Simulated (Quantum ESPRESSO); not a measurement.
LiCuAuO2:

```
Au Cu O Li
1.0
     1.63720    0.94524    6.41882
    -1.63720    0.94524    6.41882
     0.00000   -1.89048    6.41882
Au Cu O Li
1 1 2 1
Cartesian
  0.0000 0.0000 19.0984
  0.0000 0.0000 9.9325
  0.0000 0.0000 1.9434
  0.0000 0.0000 17.0270
  0.0000 0.0000 14.5821
```

The cell comes from a database or a generator and needn't be the stable form of this composition.

| Item | Value |
| --- | --- |
| Program | Quantum ESPRESSO 7.5 |
| Task | single point |
| Functional | PBE |
| Potentials or basis | SSSP 1.3 efficiency PBE |
| Cutoff | 816 eV |
| Density cutoff | 5987 eV |
| k mesh | 9 × 9 × 9 |
| Occupations | fermi-dirac, width 0.05 eV |
| Spin | no spin polarisation |

On this cell: pressure -1.7 GPa; largest force 0.331 eV/Å; band gap on the k mesh none (metal or under the smearing width).

The same run follows on a disturbed copy (atoms moved at random, drawn with an rms of 0.05 Å):

```
Au Cu O Li
1.0
     1.63720    0.94524    6.41882
    -1.63720    0.94524    6.41882
     0.00000   -1.89048    6.41882
Au Cu O Li
1 1 2 1
Direct
  0.99377 0.98578 0.99935
  0.52419 0.49728 0.52097
  0.09246 0.09039 0.11492
  0.88850 0.88906 0.87051
  0.73856 0.77842 0.75586
```

Task: What does the disturbed cell give?

Result: The energy (extrapolated to zero smearing) moves by +12.2 meV/atom; pressure -1.1 GPa; largest force 1.061 eV/Å; band gap on the k mesh none (metal or under the smearing width).

Forces in eV/Å, atoms in the order of the input:
```
Au  -0.116  0.069 -1.053
Cu  -0.361  0.273  0.483
O   -0.200  0.163  0.188
O    0.273 -0.266  0.382
Li   0.404 -0.238  0.000
```

Stress tensor (GPa, compression positive):
```
-0.97  0.00 -0.02
 0.00  0.07  0.19
-0.02  0.19 -2.39
```

Caveats: an odd number of electrons without spin polarisation forces a metal; a magnetic or distorted state may lie lower; the run has no spin polarisation; semilocal functionals often make such compounds metallic where correlation or magnetic order opens a gap, which also shifts bond lengths.

Timing: one of the runs behind this, the PBE single point (5 atoms in its input), took 5.6 min of wall time on one thread of Arm Neoverse V2. The host was shared with other jobs, which can slow a run.
